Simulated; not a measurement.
# Sr4O3: a closer look at a trial structure, part 2 of 2

Aim: for this structure of Sr4O3, see whether it has a gap, which orbitals make up the states near it and how charge is shared, tighten the relaxation, compute its phonons and get the carriers' masses.

DFT PBE, scalar-relativistic, plane waves, PAW. Earlier steps stand in the parts before.

## (5) A stricter relaxation, on the response runs' mesh and smearing

input.yaml reads:

```yaml
crystal:
  lattice:
    - [5.720781977, 0.0, 0.0]
    - [0.0, 5.720781977, 0.0]
    - [0.0, 0.0, 5.720781977]
  atoms:
    - { symbol: Sr, position: [0.7631522987, 0.7631522987, 0.7631522987] }
    - { symbol: Sr, position: [0.2368477013, 0.2368477013, 0.7631522987] }
    - { symbol: Sr, position: [0.2368477013, 0.7631522987, 0.2368477013] }
    - { symbol: Sr, position: [0.7631522987, 0.2368477013, 0.2368477013] }
    - { symbol: O, position: [0.0, 0.0, 0.5] }
    - { symbol: O, position: [0.5, 0.0, 0.0] }
    - { symbol: O, position: [0.0, 0.5, 0.0] }
basis:
  ecutwfc: 420
kpoints:
  mp_grid: { grid: [6, 6, 6] }
hamiltonian:
  xc: pbe
scf:
  occupations: { method: fixed }
output:
  forces: true
  stress: true
  eigenvalues: true
relax:
  adjacent_minimum: "off"
  f_tol: 0.001
  max_steps: 60
  cell: { stress_tol: 0.01 }
```

Started as:

```bash
> dft run input.yaml --threads 1 --pin off --max-ram 2048MiB --backend cpu --events-out ev --progress --plain --runs-dir out
```

What it wrote, shortened:

```text
Warning: RAYON_NUM_THREADS=1 ignored (pool sized by the plan → 1); use --threads N
[...]
Pseudopotentials: kind: paw
Pseudopotential: Sr, paw, valence charge 10, recommended cutoff 420 eV (normal), Sr.paw
Pseudopotential: O, paw, valence charge 6, recommended cutoff 420 eV (normal), O.paw
Functional definition: PBE
[...]
Crystal: 7 atoms, lattice volume = 187.226 Å³
Basis set: ecut = 420 eV, 3743 PW (Γ), exchange–correlation on 80×80×80 points (8 copies of the dense FFT grid, shifted against one another)
Bands: 36, of which v1, the nominal top of the filled ones, is band 29 counted from 1 (28 counted from 0)
Symmetry: 24 space group operations
Space group: P-43m (ITA 215), of the structure as read, at distance tolerance 5.7e-5 Å
k-points: 20 of 216 (time reversal used)
[...]
       -0.006708       0.000000       0.000000
        0.000000      -0.006708       0.000000
       -0.000000       0.000000      -0.006708
  P = ⅓ Tr σ = -0.0067 GPa (-0.067 kbar)
--- Band table (eV; the first three rows and the last of 20) ---
[...]
--- Relaxed structure (1 steps of the walk, 1 accepted, 1 SCFs on fresh bases) ---
  F+E_penalty+E_count = -15887.00920900 eV   max|allowed force component| = 5.222e-4 eV/Å   (the final SCF, on the basis selected at the relaxed cell)
  cell:  # Å, volume = 187.2260 Å³
    - [5.720781977, 0.0, 0.0]
    - [0.0, 5.720781977, 0.0]
    - [0.0, 0.0, 5.720781977]
  atoms:
    - { symbol: Sr, position: [0.7631522987000001, 0.7631522987000001, 0.7631522987000001] }
    - { symbol: Sr, position: [0.23684770130000002, 0.23684770130000002, 0.7631522987000001] }
    - { symbol: Sr, position: [0.23684770130000002, 0.7631522987000001, 0.23684770130000002] }
    - { symbol: Sr, position: [0.7631522987000001, 0.23684770130000002, 0.23684770130000002] }
    - { symbol: O, position: [0.0, 0.0, 0.5] }
    - { symbol: O, position: [0.5, 0.0, 0.0] }
    - { symbol: O, position: [0.0, 0.5, 0.0] }
```

Wall time 27 s (1 thread of Arm Neoverse V2, shared host); peak memory 0.39 GiB.

The steps of the relaxation:

| step | energy from step 1 (eV/cell) | largest force component (eV/Å) | pressure (GPa) | volume (Å³) |
| --- | --- | --- | --- | --- |
| 1 | 0.0000 | 0.0006 | -0.01 | 187.23 |
| 2 | 0.0000 | 0.0005 | -0.01 | 187.23 |

Step 1 is the start. Step 2 repeats the geometry before it on a plane-wave basis chosen anew for that cell, so its energy need not be comparable with the rows above.

|  | before | after | change |
| --- | --- | --- | --- |
| a (Å) | 5.721 | 5.721 | 0.0 % |
| b (Å) | 5.721 | 5.721 | 0.0 % |
| c (Å) | 5.721 | 5.721 | 0.0 % |
| volume (Å³/atom) | 26.75 | 26.75 | 0.0 % |
| shortest distance (Å) | 2.437 | 2.437 | 0.0 % |
| space group (0.01 Å) | P-43m | P-43m | same |

Forces and stress were held to the start's 24 operations: a distortion of lower symmetry was not tested.

## (6) The same system, input altered

input.yaml: that of step 5 with these lines changed.

```diff
@@ -19,12 +19,9 @@
   xc: pbe
+  dispersion: d3bj
 scf:
   occupations: { method: fixed }
+  convergence: { dr2_threshold: 0.0001 }
 output:
   forces: true
+  eigenvalues: true
   stress: true
-  eigenvalues: true
-relax:
-  adjacent_minimum: "off"
-  f_tol: 0.001
-  max_steps: 60
-  cell: { stress_tol: 0.01 }
```

Started as:

```bash
> dft run input.yaml --threads 1 --pin off --max-ram 2048MiB --backend cpu --events-out ev --progress --plain --runs-dir out
```

What it wrote, shortened:

```text
Warning: scf.convergence.dr2_threshold = 1e-4 eV is looser than this run's default, which is 1e-7 eV or tighter. The error in the forces grows as the threshold's square root, so leave the key out unless less accurate forces are enough
Warning: output.stress: scf.convergence.dr2_threshold = 1e-4 eV is looser than the 7e-10 eV advised for a printed stress (1e-10 eV for each atom of the cell: 7). What an SCF threshold leaves in a stress goes as its square root, and in the free energy as the threshold itself, and one [...]
Warning: RAYON_NUM_THREADS=1 ignored (pool sized by the plan → 1); use --threads N
[...]
Pseudopotentials: kind: paw
Pseudopotential: Sr, paw, valence charge 10, recommended cutoff 420 eV (normal), Sr.paw
Pseudopotential: O, paw, valence charge 6, recommended cutoff 420 eV (normal), O.paw
Functional definition: PBE
[...]
Crystal: 7 atoms, lattice volume = 187.226 Å³
Basis set: ecut = 420 eV, 3743 PW (Γ), exchange–correlation on 80×80×80 points (8 copies of the dense FFT grid, shifted against one another)
Bands: 36, of which v1, the nominal top of the filled ones, is band 29 counted from 1 (28 counted from 0)
Symmetry: 24 space group operations
Space group: P-43m (ITA 215), of the structure as read, at distance tolerance 5.7e-5 Å
k-points: 20 of 216 (time reversal used)
[...]
SCF iter   1: F=—  HF=-15888.296585 eV  |F-HF|=—  |Δ(HF+E_count)|=         —  Δρ=5.18e-3  dr2=8.78e-2  ethr=1.77e-3  ⟨swp⟩=5.8  Hψ=3454  notcnv=0  defer=54
[...]
SCF iter   6: F=-15888.285700 eV  HF=-15888.285699 eV  |F-HF|=6.67e-7  |Δ(HF+E_count)|=   2.31e-5  Δρ=1.94e-5  dr2=1.15e-6  ethr=4.64e-8  ⟨swp⟩=13.5  Hψ=4075  notcnv=0
[...]
SCF converged after 6 iterations
Free energy (F): -15888.285700 eV
[...]
E sigma→0 (E₀):  -15888.285700 eV
Fermi energy:    6.855380 eV
[...]
--- Forces (eV/Å), atoms counted from 1 ---
  atom   1  Sr    -0.00142391    -0.00142391    -0.00142391
  atom   2  Sr     0.00142391     0.00142391    -0.00142391
  atom   3  Sr     0.00142391    -0.00142391     0.00142391
  atom   4  Sr    -0.00142391     0.00142391     0.00142391
  atom   5  O      0.00000000    -0.00000000     0.00000000
  atom   6  O      0.00000000    -0.00000000     0.00000000
  atom   7  O      0.00000000     0.00000000    -0.00000000
[...]
--- Stress (GPa, compression-positive) ---
       -1.121947       0.000000      -0.000000
       -0.000000      -1.121947       0.000000
        0.000000       0.000000      -1.121947
  P = ⅓ Tr σ = -1.1219 GPa (-11.219 kbar)
--- Band table (eV; the first three rows and the last of 20) ---
[...]
```

Wall time 10 s (1 thread of Arm Neoverse V2, shared host); peak memory 0.37 GiB.

## (7) Can this result be trusted?

This run ends as converged, with warnings (force scf threshold loose, stress scf threshold loose). Its log warns: «scf.convergence.dr2_threshold = 1e-4 eV is looser than this run's default, which is 1e-7 eV or tighter. The error in the forces grows as the threshold's square root ...»

In the input, scf.convergence.dr2_threshold is 0.0001. The tolerance lets an unconverged density pass as converged.

The way back: delete scf.convergence.dr2_threshold (the default then holds).

```tsv
run	ending	energy change	pressure (GPa)	gap (eV)	force (eV/Å)	cycles	time
step 5	converged	0	0.0	0.42	0.00	13	27 s
altered	converged	-182.4 meV/atom (offset of the dispersion model)	-1.1	0.42	0.00	6	10 s
```

Changing the dispersion term and convergence setting moves the energy by -182.4 meV/atom, and the pressure goes from 0.0 to -1.1 GPa. The dispersion term adds attraction between atoms and pulls the pressure down.

## (8) Linear response at Γ

input.yaml: that of step 5 with these lines changed.

```diff
@@ -22,9 +22,7 @@
 output:
-  forces: true
-  stress: true
   eigenvalues: true
-relax:
-  adjacent_minimum: "off"
-  f_tol: 0.001
-  max_steps: 60
-  cell: { stress_tol: 0.01 }
+phonons:
+  method: dfpt
+  dielectric: true
+  rigid_motions: translations
+  eigenvectors: true
```

Started as:

```bash
> dft run input.yaml --threads 1 --pin off --max-ram 2048MiB --backend cpu --events-out ev --progress --plain --runs-dir out
```

What it wrote:

```text
Warning: RAYON_NUM_THREADS=1 ignored (pool sized by the plan → 1); use --threads N
Engine: dft, aarch64-unknown-linux-gnu
Pseudopotentials: kind: paw
Pseudopotential: Sr, paw, valence charge 10, recommended cutoff 420 eV (normal), Sr.paw
Pseudopotential: O, paw, valence charge 6, recommended cutoff 420 eV (normal), O.paw
Functional definition: PBE
  parameter kappa = 0.804
  parameter beta = 0.06672455060314922
  exchange = pbe_x(kappa = kappa, mu = beta*pi^2/3)
  correlation = pbe_c(beta = beta)
Crystal: 7 atoms, lattice volume = 187.226 Å³
Basis set: ecut = 420 eV, 3743 PW (Γ), exchange–correlation on 80×80×80 points (8 copies of the dense FFT grid, shifted against one another)
Bands: 36, of which v1, the nominal top of the filled ones, is band 29 counted from 1 (28 counted from 0)
Symmetry: 24 space group operations
k-points: 112 of 216 (irreducible under 1 space group operation, time reversal used)
Non-local potential: Sr, projectors of the file, l = 0: 3, l = 1: 2, l = 2: 2
Non-local potential: O, projectors of the file, l = 0: 2, l = 1: 2, l = 2: 1
PAW form: soft (Blöchl's): semilocal exchange-correlation on the pseudo side does not see the compensation charge
PAW one-centre angular grid: Sr, 110 points (default); XC on 64 Gauss nodes
PAW one-centre angular grid: O, 110 points (default); XC on 64 Gauss nodes
Initial density: superposition of atomic densities (neutral atoms: chi_scale 0, normalization atom), corrected by the library's trained network
Initial wavefunctions: pseudopotential atomic-orbital guess
Functional: x = pbe(κ = 0.804, μ = 0.2195149727645171), c = pbe(β = 0.06672455060314922)
SCF iter   1: F=—  HF=-15887.020409 eV  |F-HF|=—  |Δ(HF+E_count)|=         —  Δρ=5.17e-3  dr2=8.78e-2  ethr=1.77e-3  ⟨swp⟩=5.9  Hψ=19113  notcnv=0  defer=307
preconditioner: auto → Resta (q_TF=auto, 2.244 Å⁻¹)  ε∞=3.0  [insulator: Δε(μ)=0.333 eV  Ē_g=13.684 eV  n_scr=32 (ndim 8)  ℏωp=19.2 eV  f_vac=0.000  ε∞_Penn≈3.0]
SCF iter   2: F=—  HF=-15887.009137 eV  |F-HF|=—  |Δ(HF+E_count)|=   1.13e-2  Δρ=4.42e-3  dr2=2.65e-2  ethr=1.51e-4  ⟨swp⟩=3.0  Hψ=6545  notcnv=0  defer=546
SCF iter   3: F=—  HF=-15887.006887 eV  |F-HF|=—  |Δ(HF+E_count)|=   2.25e-3  Δρ=1.42e-3  dr2=6.92e-3  ethr=4.57e-5  ⟨swp⟩=2.1  Hψ=5345  notcnv=0  defer=547
SCF iter   4: F=—  HF=-15887.008681 eV  |F-HF|=—  |Δ(HF+E_count)|=   1.79e-3  Δρ=4.93e-4  dr2=7.63e-4  ethr=1.19e-5  ⟨swp⟩=3.0  Hψ=5410  notcnv=0  defer=547
SCF iter   5: F=—  HF=-15887.009179 eV  |F-HF|=—  |Δ(HF+E_count)|=   4.98e-4  Δρ=8.63e-5  dr2=2.79e-5  ethr=1.32e-6  ⟨swp⟩=2.7  Hψ=5255  notcnv=0  defer=553
SCF iter   6: F=—  HF=-15887.009204 eV  |F-HF|=—  |Δ(HF+E_count)|=   2.47e-5  Δρ=1.92e-5  dr2=1.19e-6  ethr=4.81e-8  ⟨swp⟩=2.0  Hψ=6528  notcnv=0  defer=521
SCF iter   7: F=—  HF=-15887.009209 eV  |F-HF|=—  |Δ(HF+E_count)|=   4.98e-6  Δρ=3.75e-6  dr2=4.32e-8  ethr=2.04e-9  ⟨swp⟩=2.1  Hψ=5373  notcnv=0  defer=269
SCF iter   8: F=—  HF=-15887.009209 eV  |F-HF|=—  |Δ(HF+E_count)|=   4.22e-8  Δρ=1.08e-6  dr2=2.09e-9  ethr=7.45e-11  ⟨swp⟩=2.7  Hψ=6700  notcnv=0  defer=270
SCF iter   9: F=—  HF=-15887.009209 eV  |F-HF|=—  |Δ(HF+E_count)|=   1.75e-9  Δρ=2.07e-7  dr2=1.04e-10  ethr=1.00e-12  ⟨swp⟩=17.4  Hψ=35859  notcnv=0
SCF iter  10: F=-15887.009209 eV  HF=-15887.009209 eV  |F-HF|=1.82e-12  |Δ(HF+E_count)|=  7.28e-12  Δρ=5.87e-8  dr2=6.92e-12  ethr=1.00e-12  ⟨swp⟩=7.0  Hψ=20791  notcnv=0
SCF 1 converged in 10 iterations: F = -15887.009209 eV  dr2 = 6.92e-12
DFPT response loops at Γ: preconditioner auto → Resta (q_TF=auto, 2.244 Å⁻¹)  ε∞=12.0 (no band partly filled); β = 1.00, the filter's whole step (`scf.mixing.beta` (0.50) is not read by the response loops at its default; to damp them type it under 1.00, their step now; it binds the ground state too); Broyden in place of MSR1
the run's response loops start from zero, take more passes and end by a threshold: the memory limit or budget leaves too little room for the subspace of the ground state's own states beside the solves, or none could be made (phonons.method)
WARN: field response: the 6×6×6 k-mesh looks too coarse for the field response at k = (0.0000, 0.0000, -0.5000), direct gap 0.725 eV: take ε∞, Z* and everything formed from them as unconverged in the mesh. The response there varies over an interband length of 4.01 Å as this mesh's differences read it, which a coarse mesh reads short; the mesh's real-space period, 34.3 Å, is under 14 times that, 56.1 Å: for the points inside a basis there was no room: the run's memory limit does not hold the making of the basis; else type a denser kpoints.mp_grid, and compare
```

It took 8 min on 1 thread of Arm Neoverse V2, shared host.

The run hit its time limit, so its numbers aren't used.

## (9) Seeking the band edges over the whole zone

input.yaml: that of step 8 with these lines changed.

```diff
@@ -17,2 +17,3 @@
   mp_grid: { grid: [6, 6, 6] }
+  band_path: { path: [VBM, CBM], npoints: 2 }
 hamiltonian:
@@ -20,9 +21,12 @@
 scf:
-  occupations: { method: fixed }
+  occupations: { method: gaussian, width: 0.02 }
 output:
+  forces: false
+  stress: false
   eigenvalues: true
-phonons:
-  method: dfpt
-  dielectric: true
-  rigid_motions: translations
-  eigenvectors: true
+checkpoint:
+  read: start.run
+  write: ck
+  compress: false
+  write_wavefunctions: false
+  write_every: 100000
```

Started as:

```bash
> dft run input.yaml --threads 1 --pin off --max-ram 2048MiB --backend cpu --events-out ev --progress --plain --runs-dir out
```

What it wrote, shortened:

```text
Warning: checkpoint.read: basis.xc_grid differs: saved 2, current 1 (points along each axis for each point of the dense box; where the key is left out runs that use forces, runs that use the stress, dielectric runs by a finite field, finite-displacement phonons, runs of [...]
Warning: RAYON_NUM_THREADS=1 ignored (pool sized by the plan → 1); use --threads N
[...]
Pseudopotentials: kind: paw
Pseudopotential: Sr, paw, valence charge 10, recommended cutoff 420 eV (normal), Sr.paw
Pseudopotential: O, paw, valence charge 6, recommended cutoff 420 eV (normal), O.paw
Functional definition: PBE
[...]
Crystal: 7 atoms, lattice volume = 187.226 Å³
Basis set: ecut = 420 eV, 3743 PW (Γ)
Bands: 36, of which v1, the nominal top of the filled ones, is band 29 counted from 1 (28 counted from 0)
Symmetry: 24 space group operations
Space group: P-43m (ITA 215), of the structure as read, at distance tolerance 5.7e-5 Å
k-points: 20 of 216 (time reversal used)
[...]
SCF iter   1: F=—  HF=-15887.009308 eV  |F-HF|=—  |Δ(HF+E_count)|=         —  Δρ=3.44e-6  dr2=2.28e-8  ethr=5.60e-7  ⟨swp⟩=3.2  Hψ=6370  notcnv=0
[...]
SCF iter   6: F=-15887.009310 eV  HF=-15887.009310 eV  |F-HF|=0.00e0  |Δ(HF+E_count)|=    0.00e0  Δρ=2.79e-8  dr2=1.02e-12  ethr=1.00e-12  ⟨swp⟩=1.2  Hψ=1584  notcnv=0
[...]
NSCF: frozen V_eff on 20 k-points
NSCF: frozen V_eff on 20 k-points
NSCF: frozen V_eff on 20 k-points
NSCF: frozen V_eff on 16 k-points
NSCF: frozen V_eff on 10 k-points
NSCF: frozen V_eff on 10 k-points
NSCF: frozen V_eff on 10 k-points
NSCF: frozen V_eff on 10 k-points
NSCF: frozen V_eff on 5 k-points
NSCF: frozen V_eff on 3 k-points
SCF converged after 6 iterations
Free energy (F): -15887.009310 eV
[...]
E sigma→0 (E₀):  -15887.009310 eV
Fermi energy:    7.065160 eV
[...]
--- Band table (eV; the first three rows and the last of 20) ---
[...]
```

Run time: 48 s. Hardware: 1 thread of Arm Neoverse V2, shared host; peak memory 0.36 GiB.

start.run is the saved state of the run that this one goes on from.

## (10) Eigenvalues a small step from each edge

input.yaml: that of step 9 with these lines changed.

```diff
@@ -17,3 +17,2 @@
   mp_grid: { grid: [6, 6, 6] }
-  band_path: { path: [VBM, CBM], npoints: 2 }
 hamiltonian:
@@ -26,2 +25,35 @@
   eigenvalues: true
+  eigenstates:
+    kpoints:
+      - [0.0, 0.5, 0.5]
+      - [0.018209815, 0.5, 0.5]
+      - [-0.018209815, 0.5, 0.5]
+      - [0.0, 0.518209815, 0.5]
+      - [0.0, 0.481790185, 0.5]
+      - [0.0, 0.5, 0.518209815]
+      - [0.0, 0.5, 0.481790185]
+      - [0.012876283, 0.512876283, 0.5]
+      - [-0.012876283, 0.487123717, 0.5]
+      - [0.012876283, 0.5, 0.512876283]
+      - [-0.012876283, 0.5, 0.487123717]
+      - [0.0, 0.512876283, 0.512876283]
+      - [0.0, 0.487123717, 0.487123717]
+      - [0.010513441, 0.510513441, 0.510513441]
+      - [-0.010513441, 0.489486559, 0.489486559]
+      - [0.0, 0.0, 0.5]
+      - [0.018209815, 0.0, 0.5]
+      - [-0.018209815, 0.0, 0.5]
+      - [0.0, 0.018209815, 0.5]
+      - [0.0, -0.018209815, 0.5]
+      - [0.0, 0.0, 0.518209815]
+      - [0.0, 0.0, 0.481790185]
+      - [0.012876283, 0.012876283, 0.5]
+      - [-0.012876283, -0.012876283, 0.5]
+      - [0.012876283, 0.0, 0.512876283]
+      - [-0.012876283, 0.0, 0.487123717]
+      - [0.0, 0.012876283, 0.512876283]
+      - [0.0, -0.012876283, 0.487123717]
+      - [0.010513441, 0.010513441, 0.510513441]
+      - [-0.010513441, -0.010513441, 0.489486559]
+    e_range: [-1.918974, 1.918974]
 checkpoint:
```

Started as:

```bash
> dft run input.yaml --threads 1 --pin off --max-ram 2048MiB --backend cpu --events-out ev --progress --plain --runs-dir out
```

What it wrote, shortened:

```text
Warning: checkpoint.read: basis.xc_grid differs: saved 2, current 1 (points along each axis for each point of the dense box; where the key is left out runs that use forces, runs that use the stress, dielectric runs by a finite field, finite-displacement phonons, runs of [...]
Warning: RAYON_NUM_THREADS=1 ignored (pool sized by the plan → 1); use --threads N
[...]
Pseudopotentials: kind: paw
Pseudopotential: Sr, paw, valence charge 10, recommended cutoff 420 eV (normal), Sr.paw
Pseudopotential: O, paw, valence charge 6, recommended cutoff 420 eV (normal), O.paw
Functional definition: PBE
[...]
Crystal: 7 atoms, lattice volume = 187.226 Å³
Basis set: ecut = 420 eV, 3743 PW (Γ)
Bands: 36, of which v1, the nominal top of the filled ones, is band 29 counted from 1 (28 counted from 0)
Symmetry: 24 space group operations
Space group: P-43m (ITA 215), of the structure as read, at distance tolerance 5.7e-5 Å
k-points: 20 of 216 (time reversal used)
[...]
SCF iter   1: F=—  HF=-15887.009308 eV  |F-HF|=—  |Δ(HF+E_count)|=         —  Δρ=3.44e-6  dr2=2.28e-8  ethr=5.60e-7  ⟨swp⟩=3.2  Hψ=6370  notcnv=0
[...]
SCF iter   6: F=-15887.009310 eV  HF=-15887.009310 eV  |F-HF|=0.00e0  |Δ(HF+E_count)|=    0.00e0  Δρ=2.79e-8  dr2=1.02e-12  ethr=1.00e-12  ⟨swp⟩=1.2  Hψ=1584  notcnv=0
[...]
NSCF: frozen V_eff on 30 k-points
SCF converged after 6 iterations
Free energy (F): -15887.009310 eV
[...]
E sigma→0 (E₀):  -15887.009310 eV
Fermi energy:    7.065160 eV
[...]
--- Band table (eV; the first three rows and the last of 20) ---
[...]
```

Wall time 29 s (1 thread of Arm Neoverse V2, shared host); peak memory 0.36 GiB.

The search puts the valence top at k = (0.000, 0.500, 0.500) and the conduction bottom at (0.000, 0.000, 0.500), 0.42 eV apart.

Curvature masses (electron masses; step 0.02 1/Å; n/a where the band is flat or the point is no extremum):

```tsv
carrier	band	x	y	z	[110]	[101]	[011]	[111]
hole	29	1.38	1.07	1.07	1.21	1.21	1.06	1.15
electron	30	1.47	1.47	0.12	1.47	0.23	0.23	0.31
```

## (11) What came out

What follows sums up all 2 parts.

```
                                     quantity                                         value
                                          gap                 0.42 eV, indirect on the path
                            gap over the zone                             0.42 eV, indirect
valence top, conduction bottom (fractional k)  (0.000, 0.500, 0.500), (0.000, 0.000, 0.500)
                                  hole masses  1.06 to 1.38 m0 along the directions sampled
                              electron masses  0.12 to 1.47 m0 along the directions sampled
```

What this shows: It has a gap of 0.42 eV, with the valence top at M and the conduction bottom at X on the path. Of the projected weight, the top eV of the valence band is Sr 5s (80 %). Electron masses come out at 0.12 to 1.47 and hole masses at 1.06 to 1.38 m0. These cover the sampled directions only.
